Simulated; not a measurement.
# CoO: convergence and cost, part 2 of 4

Aim, for CoO: sweep the SCF method.

DFT PBE, scalar-relativistic, plane waves, PAW.

### 4 SCF method: msr1

File input.yaml:

```yaml
crystal:
  lattice:
    - [1.6022198417, 0.9250420569, 5.1329417806]
    - [-1.6022198417, 0.9250420569, 5.1329417806]
    - [0.0, -1.8500841138, 5.1329417806]
  atoms:
    - { symbol: Co, position: [0.99948773, 0.99948773, 0.99948773], spin: -2.27 }
    - { symbol: Co, position: [0.49949059, 0.49949059, 0.49949059], spin: 2.27 }
    - { symbol: O, position: [0.37549553, 0.37549553, 0.37549553], spin: -0.16 }
    - { symbol: O, position: [0.8755255, 0.8755255, 0.8755255], spin: 0.16 }
basis:
  ecutwfc: 420
kpoints:
  mp_grid: { grid: [12, 12, 12] }
hamiltonian:
  xc: pbe
scf:
  occupations: { method: gaussian, width: 0.01 }
  mixing: { algorithm: msr1 }
  max_iter: 120
  lower_state_search: "off"
  initial_density: { chi_scale: 0, normalization: atom }
output:
  forces: true
  stress: true
  eigenvalues: true
  populations: true
magnetization:
  spin_polarized: true
```

Command:

```bash
$ dft run input.yaml --threads 1 --pin off --max-ram 2560MiB --backend cpu --events-out ev --progress --plain --runs-dir out
```

The program printed:

```text
Warning: RAYON_NUM_THREADS=1 ignored (pool sized by the plan → 1); use --threads N
basis.fft_grid_basis auto: the FFT boxes are laid along the combinations [[1, 0, -1], [0, 1, -1], [0, 0, 1]] of the cell's own vectors, 3.204, 3.204 and 5.456 Å long. The dense box has 24×24×40 points. Along the cell's own vectors, as sized, it would have 40×40×40, 2.78 times as many. Of the 6 symmetry operations that the crystal satisfies within crystal.symmetry.tolerance (time reversal apart; of a slab, those that keep its plane) the dense box along the cell's own vectors carries 6, and the one as laid loses 4 of those. basis.fft_grid_basis: typed keeps the cell's own vectors: state it where this run's energies or levels are differenced outside the engine with another run's, or held beside a run that keeps those vectors.
Engine: dft, x86_64-unknown-linux-gnu
Pseudopotentials: kind: paw
Pseudopotential: Co, paw, valence charge 17, recommended cutoff 420 eV (normal), Co.paw
Pseudopotential: O, paw, valence charge 6, recommended cutoff 420 eV (normal), O.paw
Functional definition: PBE
  parameter kappa = 0.804
  parameter beta = 0.06672455060314922
  exchange = pbe_x(kappa = kappa, mu = beta*pi^2/3)
  correlation = pbe_c(beta = beta)
Crystal: 4 atoms, lattice volume = 45.646 Å³
Basis set: ecut = 420 eV, 911 PW (Γ), FFT grids on a1−a3, a2−a3, a3, exchange–correlation on 48×48×80 points (8 copies of the dense FFT grid, shifted against one another)
Bands: 31, of which v1, the nominal top of the filled ones, is band 23 counted from 1 (22 counted from 0)
Symmetry: 6 space group operations
Space group: R3m (ITA 160), of the structure as read, at distance tolerance 3.6e-5 Å
Magnetic group: BNS 160.65 (UNI 1295), of the structure as read, at distance tolerance 3.6e-5 Å
k-points: 189 of 1728 (time reversal used)
Non-local potential: Co, projectors of the file, l = 0: 3, l = 1: 2, l = 2: 3, l = 3: 1
Non-local potential: O, projectors of the file, l = 0: 2, l = 1: 2, l = 2: 1
PAW form: soft (Blöchl's): semilocal exchange-correlation on the pseudo side does not see the compensation charge
PAW one-centre angular grid: Co, 590 points (default); XC on 64 Gauss nodes
PAW one-centre angular grid: O, 110 points (default); XC on 64 Gauss nodes
Initial density: superposition of atomic densities (neutral atoms: chi_scale 0, normalization atom)
Starting moments: Σ|m| = 4.86 μB on 4 of 4 sites
Starting magnetic order: compensated ferrimagnet; no operation exchanges its spin sublattices
Initial wavefunctions: pseudopotential atomic-orbital guess
Functional: x = pbe(κ = 0.804, μ = 0.2195149727645171), c = pbe(β = 0.06672455060314922)
SCF iter   1: F=—  HF=-11386.123604 eV  |F-HF|=—  |Δ(HF+E_count)|=         —  Δρ=7.64e-2 (↑7.64e-2 ↓7.64e-2)  dr2=6.43e0  dr2_m=8.84e-1  M=0.000 μB ∫|m|=4.984 μB  β_m=0.30  ethr=3.10e-3  ⟨swp⟩=5.0  Hψ=42843  notcnv=0
preconditioner: auto → Kerker (q_TF=auto, 2.732 Å⁻¹)  [metal: Δε(μ)=0.000 eV  Ē_g=11.484 eV  σ=0.010 eV  W_gap=0.01  n_scr=16 (ndim 8)  ℏωp=30.1 eV  f_vac=0.000  D(μ)=3.43/eV (n_scr^D=36)]
spin=Collinear: Kerker preconditioning applied to the charge; magnetization (m = ρ↑ − ρ↓) channel mixes plain (no charge-response kernel on spin).
SCF iter   2: F=—  HF=-11385.163886 eV  |F-HF|=—  |Δ(HF+E_count)|=   9.60e-1  Δρ=4.23e-2 (↑4.23e-2 ↓4.23e-2)  dr2=1.90e0  dr2_m=2.87e-1  M=0.000 μB ∫|m|=4.849 μB  β_m=1.00  ethr=3.10e-3  ⟨swp⟩=2.0  Hψ=20825  notcnv=0  defer=1100
preconditioner: auto → none  [insulator: Δε(μ)=0.017 eV  Ē_g=11.260 eV  σ=0.010 eV  W_gap=0.76  n_scr=16 (ndim 8)  ℏωp=30.1 eV  f_vac=0.000  D(μ)=1.08/eV (n_scr^D=2)  ε∞_Penn≈8.1]
SCF iter   3: F=—  HF=-11384.820209 eV  |F-HF|=—  |Δ(HF+E_count)|=   3.44e-1  Δρ=1.77e-2 (↑1.77e-2 ↓1.77e-2)  dr2=2.71e-1  dr2_m=9.70e-3  M=0.001 μB ∫|m|=4.819 μB  β_m=0.30  ethr=3.10e-3  ⟨swp⟩=2.2  Hψ=17890  notcnv=0  defer=1100
SCF iter   4: F=—  HF=-11384.901936 eV  |F-HF|=—  |Δ(HF+E_count)|=   8.17e-2  Δρ=1.30e-2 (↑1.23e-2 ↓1.30e-2)  dr2=1.03e-1  dr2_m=1.41e-2  M=-0.010 μB ∫|m|=4.788 μB  β_m=0.30  ethr=5.89e-4  ⟨swp⟩=2.4  Hψ=16821  notcnv=0  defer=1096
SCF iter   5: F=—  HF=-11384.960451 eV  |F-HF|=—  |Δ(HF+E_count)|=   5.85e-2  Δρ=7.39e-3 (↑7.39e-3 ↓6.90e-3)  dr2=5.84e-2  dr2_m=7.49e-3  M=0.033 μB ∫|m|=4.836 μB  β_m=0.30  ethr=2.24e-4  ⟨swp⟩=2.5  Hψ=18795  notcnv=0  defer=1088
SCF iter   6: F=—  HF=-11384.993984 eV  |F-HF|=—  |Δ(HF+E_count)|=   3.35e-2  Δρ=4.58e-3 (↑4.35e-3 ↓4.58e-3)  dr2=3.79e-3  dr2_m=6.10e-3  M=0.006 μB ∫|m|=4.877 μB  β_m=1.00  ethr=1.27e-4  ⟨swp⟩=2.0  Hψ=12828  notcnv=0  defer=1088
SCF iter   7: F=—  HF=-11385.016042 eV  |F-HF|=—  |Δ(HF+E_count)|=   2.21e-2  Δρ=2.41e-3 (↑2.41e-3 ↓2.21e-3)  dr2=1.53e-3  dr2_m=7.28e-4  M=0.000 μB ∫|m|=4.905 μB  β_m=1.00  ethr=8.25e-6  ⟨swp⟩=2.5  Hψ=22496  notcnv=0  defer=1088
SCF iter   8: F=—  HF=-11385.030759 eV  |F-HF|=—  |Δ(HF+E_count)|=   1.47e-2  Δρ=9.77e-4 (↑9.53e-4 ↓9.77e-4)  dr2=9.50e-4  dr2_m=1.19e-4  M=0.000 μB ∫|m|=4.911 μB  β_m=0.30  ethr=3.33e-6  ⟨swp⟩=2.0  Hψ=19748  notcnv=0  defer=1088
SCF iter   9: F=—  HF=-11385.039722 eV  |F-HF|=—  |Δ(HF+E_count)|=   8.96e-3  Δρ=9.47e-4 (↑9.47e-4 ↓9.31e-4)  dr2=5.62e-5  dr2_m=3.02e-4  M=0.000 μB ∫|m|=4.921 μB  β_m=0.30  ethr=2.07e-6  ⟨swp⟩=2.1  Hψ=19458  notcnv=0  defer=1088
SCF iter  10: F=—  HF=-11385.044995 eV  |F-HF|=—  |Δ(HF+E_count)|=   5.27e-3  Δρ=1.09e-3 (↑1.09e-3 ↓1.05e-3)  dr2=1.81e-4  dr2_m=3.94e-4  M=0.000 μB ∫|m|=4.927 μB  β_m=0.30  ethr=1.22e-7  ⟨swp⟩=2.0  Hψ=21176  notcnv=0  defer=1088
SCF iter  11: F=—  HF=-11385.048024 eV  |F-HF|=—  |Δ(HF+E_count)|=   3.03e-3  Δρ=9.01e-4 (↑9.01e-4 ↓9.01e-4)  dr2=6.08e-6  dr2_m=3.35e-4  M=0.000 μB ∫|m|=4.929 μB  β_m=0.30  ethr=1.22e-7  ⟨swp⟩=2.0  Hψ=21214  notcnv=0  defer=1088
SCF iter  12: F=—  HF=-11385.049648 eV  |F-HF|=—  |Δ(HF+E_count)|=   1.62e-3  Δρ=9.59e-4 (↑9.59e-4 ↓9.24e-4)  dr2=9.04e-5  dr2_m=3.23e-4  M=0.000 μB ∫|m|=4.934 μB  β_m=0.30  ethr=1.32e-8  ⟨swp⟩=2.0  Hψ=20738  notcnv=0  defer=1088
SCF iter  13: F=—  HF=-11385.050655 eV  |F-HF|=—  |Δ(HF+E_count)|=   1.01e-3  Δρ=7.64e-4 (↑7.58e-4 ↓7.64e-4)  dr2=5.40e-6  dr2_m=2.38e-4  M=0.000 μB ∫|m|=4.935 μB  β_m=0.30  ethr=1.32e-8  ⟨swp⟩=3.1  Hψ=22500  notcnv=0  defer=1088
SCF iter  14: F=—  HF=-11385.051214 eV  |F-HF|=—  |Δ(HF+E_count)|=   5.59e-4  Δρ=6.83e-4 (↑6.57e-4 ↓6.83e-4)  dr2=1.15e-5  dr2_m=1.82e-4  M=0.000 μB ∫|m|=4.937 μB  β_m=0.30  ethr=1.17e-8  ⟨swp⟩=2.0  Hψ=19655  notcnv=0  defer=1088
Mixer restart at iter 14: flushing history
spin-set hold released at iteration 14 (site moments contracting): the magnetisation degrees of freedom join the quasi-Newton model from the next iteration; the mixer history was flushed
SCF iter  15: F=—  HF=-11385.051533 eV  |F-HF|=—  |Δ(HF+E_count)|=   3.19e-4  Δρ=6.37e-4 (↑6.37e-4 ↓5.81e-4)  dr2=1.06e-5  dr2_m=1.53e-4  M=0.000 μB ∫|m|=4.939 μB  β_m=0.61  ethr=1.17e-8  ⟨swp⟩=2.0  Hψ=19453  notcnv=0  defer=1088
SCF iter  16: F=—  HF=-11385.052360 eV  |F-HF|=—  |Δ(HF+E_count)|=   8.27e-4  Δρ=1.48e-3 (↑1.48e-3 ↓1.14e-3)  dr2=2.62e-3  dr2_m=1.89e-5  M=-0.000 μB ∫|m|=4.939 μB  β_m=0.24  ethr=1.17e-8  ⟨swp⟩=3.2  Hψ=27189  notcnv=0  defer=1088  recentre
SCF iter  17: F=—  HF=-11385.051949 eV  |F-HF|=—  |Δ(HF+E_count)|=   4.11e-4  Δρ=6.03e-4 (↑6.03e-4 ↓2.65e-4)  dr2=1.94e-4  dr2_m=4.15e-5  M=0.000 μB ∫|m|=4.942 μB  β_m=0.29  ethr=1.17e-8  ⟨swp⟩=3.1  Hψ=27619  notcnv=0  defer=1086
SCF iter  18: F=—  HF=-11385.052035 eV  |F-HF|=—  |Δ(HF+E_count)|=   8.61e-5  Δρ=2.62e-4 (↑1.60e-4 ↓2.62e-4)  dr2=2.38e-5  dr2_m=8.29e-6  M=-0.000 μB ∫|m|=4.945 μB  β_m=0.34  ethr=1.17e-8  ⟨swp⟩=2.0  Hψ=20374  notcnv=0  defer=1084
SCF iter  19: F=—  HF=-11385.051800 eV  |F-HF|=—  |Δ(HF+E_count)|=   2.35e-4  Δρ=9.58e-5 (↑9.50e-5 ↓9.58e-5)  dr2=1.18e-6  dr2_m=2.23e-6  M=0.000 μB ∫|m|=4.945 μB  β_m=0.46  ethr=1.17e-8  ⟨swp⟩=2.0  Hψ=18399  notcnv=0  defer=1084
SCF iter  20: F=—  HF=-11385.051802 eV  |F-HF|=—  |Δ(HF+E_count)|=   1.97e-6  Δρ=2.53e-5 (↑2.37e-5 ↓2.53e-5)  dr2=6.33e-8  dr2_m=1.85e-7  M=0.000 μB ∫|m|=4.945 μB  β_m=0.67  ethr=2.17e-10  ⟨swp⟩=8.9  Hψ=57958  notcnv=0
iter 21 met the thresholds in force, and the SCF goes on: an eigenvalue changes by 0.93 meV, over its tolerance of 0.50 meV (output.eigenvalues, Limitations)
SCF iter  21: F=-11385.051802 eV  HF=-11385.051802 eV  |F-HF|=6.00e-8  |Δ(HF+E_count)|=   1.21e-7  Δρ=1.09e-5 (↑1.09e-5 ↓5.25e-6)  dr2=7.42e-8  dr2_m=1.11e-8  M=0.000 μB ∫|m|=4.945 μB  β_m=0.66  ethr=1.38e-10  ⟨swp⟩=4.2  Hψ=36534  notcnv=0
SCF iter  22: F=-11385.051802 eV  HF=-11385.051802 eV  |F-HF|=1.86e-7  |Δ(HF+E_count)|=   3.31e-8  Δρ=1.21e-5 (↑8.42e-6 ↓1.21e-5)  dr2=2.00e-7  dr2_m=3.65e-9  M=0.000 μB ∫|m|=4.945 μB  β_m=0.46  ethr=1.38e-10  ⟨swp⟩=2.0  Hψ=16304  notcnv=0
SCF iter  23: F=-11385.051802 eV  HF=-11385.051802 eV  |F-HF|=1.43e-8  |Δ(HF+E_count)|=   3.45e-8  Δρ=4.48e-6 (↑2.27e-6 ↓4.48e-6)  dr2=1.66e-8  dr2_m=1.45e-9  M=0.000 μB ∫|m|=4.945 μB  ethr=1.38e-10  ⟨swp⟩=2.0  Hψ=32981  notcnv=0
SCF 1 converged in 23 iterations: F = -11385.051802 eV  dr2 = 1.66e-8
SCF converged after 23 iterations
an eigenvalue changed by more than its tolerance at an iteration that met the thresholds in force, so the SCF went on 1 time: the last check found none over its tolerance
Magnetization: 0.0000 μB (23.0000 up, 23.0000 down)
Absolute magnetization: 4.9443 μB (∫|ρ↑−ρ↓|, with the PAW one-centre terms)
Spin contamination: 2.4907 ħ² per cell (⟨S²⟩ above its minimum at these occupations)
Per-site moments (μB) at R_I (Å): [(-2.066158061832855, 0.7874100006093925), (2.066529778779544, 0.7876185372767301), (-0.1448436390708673, 0.7876185372767301), (0.14475528184436487, 0.7874100006093925)]
Free energy (F): -11385.051802 eV
Harris-Foulkes:  -11385.051802 eV  (|F-HF|=1.43e-8)
Internal energy: -11385.051802 eV  (E = F + TS)
E sigma→0 (E₀):  -11385.051802 eV
Fermi energy:    11.410795 eV
--- Per-component energies (eV) ---
  E_band       = -733.993775
  E_kinetic    = 1238.789734
  E_local      = -7747.949089  (includes V_loc(G=0)·N_el)
  E_nonlocal   = 1024.337884
  E_hartree    = 3197.644333
  E_xc         = -457.758990
  E_vxc        = -588.200046  (∫ρ·V_xc dr)
  E_paw        = -3352.711067  (= ΣΔE_a)
  E_vpaw       = -1056.264514  (= ΣTr[D̂ρ^β])
  E_aug_tail   = 0.005221  (compensation charges beyond the density's cutoff)
  E_ewald      = -5287.409829
  E_smearing   = -0.000000  (= −TS)
  E_closure    = -0.000000  (closes the sum)
  Σ components = -11385.051802   (vs F -11385.051802, Δ=0.00e0)
--- Forces (eV/Å), atoms counted from 1 ---
  atom   1  Co     0.00000000    -0.00000000    -0.13506790
  atom   2  Co     0.00000000    -0.00000000    -0.13833818
  atom   3  O      0.00000000     0.00000000     0.14026573
  atom   4  O      0.00000000     0.00000000     0.13311946
  max |Σ_I F_I| component: 2.09e-5 eV/Å
--- Stress (GPa, compression-positive) ---
       -0.159368      -0.000000       0.000000
        0.000000      -0.159368      -0.000000
        0.000000      -0.000000      -2.352045
  P = ⅓ Tr σ = -0.8903 GPa (-8.903 kbar)
--- Band table (eV; the first three rows and the last of 378) ---
  k-point 0 ↑: bands = ["-85.3069", "-82.6300", "-48.7452", "-48.5155", "-48.5155", "-46.1179", "-45.9040", "-45.9040", "-8.7584", "-8.0334", "4.3110", "5.2220", "5.2220", "5.3525", "6.1565", "6.1565", "9.1996", "9.1996", "9.5302", "10.3286", "10.3286", "11.0852", "11.0852", "11.4393", "13.0281", "13.3717", "13.3717", "16.9796", "18.6825", "24.7139", "24.7139"]
  k-point 1 ↑: bands = ["-85.3067", "-82.6298", "-48.7451", "-48.5165", "-48.5157", "-46.1178", "-45.9052", "-45.9043", "-8.7214", "-8.0186", "4.3774", "5.1365", "5.2479", "5.3714", "6.0548", "6.1704", "9.1622", "9.1916", "9.4809", "10.2975", "10.3001", "10.9461", "11.0781", "11.7730", "12.9747", "13.2975", "13.3262", "17.2480", "18.7059", "24.0665", "24.7574"]
  k-point 2 ↑: bands = ["-85.3066", "-82.6297", "-48.7448", "-48.5193", "-48.5164", "-46.1175", "-45.9084", "-45.9051", "-8.6180", "-7.9792", "4.5591", "4.9246", "5.3186", "5.4195", "5.8118", "6.2055", "9.0075", "9.1738", "9.3837", "10.2113", "10.2327", "10.7753", "11.0492", "12.3356", "12.9341", "13.1537", "13.1947", "17.9254", "18.7882", "22.9086", "23.7502"]
  k-point 188 ↓: bands = ["-85.3071", "-82.6297", "-48.7453", "-48.5157", "-48.5157", "-46.1176", "-45.9038", "-45.9038", "-8.5280", "-8.2771", "4.4551", "4.8631", "5.2635", "5.2635", "6.1572", "6.1572", "9.1009", "9.1009", "9.9733", "10.1077", "10.1077", "11.3813", "11.3813", "12.2536", "13.3440", "13.3440", "13.8452", "14.3060", "21.6957", "21.9593", "25.1387"]
--- Löwdin populations: 4 sites ---
  site symbol       q [e]    m [muB]
     0     Co     15.9586    -2.2238
     1     Co     15.9588     2.2240
     2      O      6.8912    -0.2089
     3      O      6.8913     0.2088
  spilling = 0.006524 (of n_electrons = 46.000000)
```

It took 76 s on 1 thread of Intel Xeon Platinum 8488C (Sapphire Rapids), shared host; peak memory 0.68 GiB.

Result: -2846.2630 eV/atom at zero smearing, pressure -0.89 GPa, largest force 0.140 eV/Å and a gap of 0.06 eV on the mesh. Site moments in spheres: Co -2.07, Co +2.07, O -0.14, O +0.14 μB; cell moment 0.00 μB.

[end of part 2 of 4]
